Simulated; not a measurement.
Runs of the program on Cu3O2. The structure is tetragonal, space group I4/mmm (No. 139). Conventional cell: a = 4.046 Å, b = 4.046 Å, c = 7.347 Å, α = 90.00°, β = 90.00°, γ = 90.00°. Cu (site symmetry 4/mmm) is surrounded by 4 O at 2.02 Å. Cu (site symmetry -4m2) has 2 O at 1.84 Å as nearest neighbours. O (site symmetry mmm) has 4 Cu at 1.84 to 2.02 Å as nearest neighbours. The cell comes from a database or a generator and needn't be the stable form of this composition.

| task | level | cell | k mesh | cutoff (eV) | points for each segment of the path | gap on the mesh (eV) | pressure (GPa) | relaxed volume (Å³/atom) |
| --- | --- | --- | --- | --- | --- | --- | --- | --- |
| relaxation of cell and atoms | r2SCAN | relaxed | 9 × 9 × 9 | 500 | - | none | 0.0 | 11.59 |
| relaxation of cell and atoms | PBE | relaxed | 9 × 9 × 9 | 420 | - | none | 0.0 | 12.14 |
| band structure | PBE | as given | 9 × 9 × 9 | 420 | 14 | none | 0.7 | - |
| density of states | PBEsol | as given | 8 × 8 × 8 | 420 | - | none | (a) | - |

Alike in all rows: potentials or basis built-in PAW; no spin polarisation; smearing fermi-dirac 0.05 eV.

Problem. Estimate the missing entries.

Solution. (a) -6.2.

Caveats: an odd number of electrons without spin polarisation forces a metal; a magnetic or distorted state may lie lower; the run has no spin polarisation; semilocal functionals often make such compounds metallic where correlation or magnetic order opens a gap, which also shifts bond lengths; the plane-wave basis is chosen anew once the cell has moved, so the energies of steps on either side of that aren't comparable (some runs); the PAW data sets come from PBE, with cores solved anew for the run's functional, which leaves a small shift of forces and pressure (some runs).

A gap of «none» marks a metal or a gap under the smearing width.

Time and hardware: 4 timed runs behind this (inputs of 5 atoms) needed 13 to 80 s of wall time each, on 2 threads of Arm Neoverse V1. For example: PBE band structure, 14 s; PBE cell relaxation, 44 s; r2SCAN cell relaxation, 80 s. Launch command: `dft run input.yaml --threads 2 --pin off --max-ram 5632MiB --backend cpu --events-out ev --progress --plain --runs-dir out`. The times give a sense of scale, and aren't a controlled comparison. The hosts were shared, and the program was a development build.
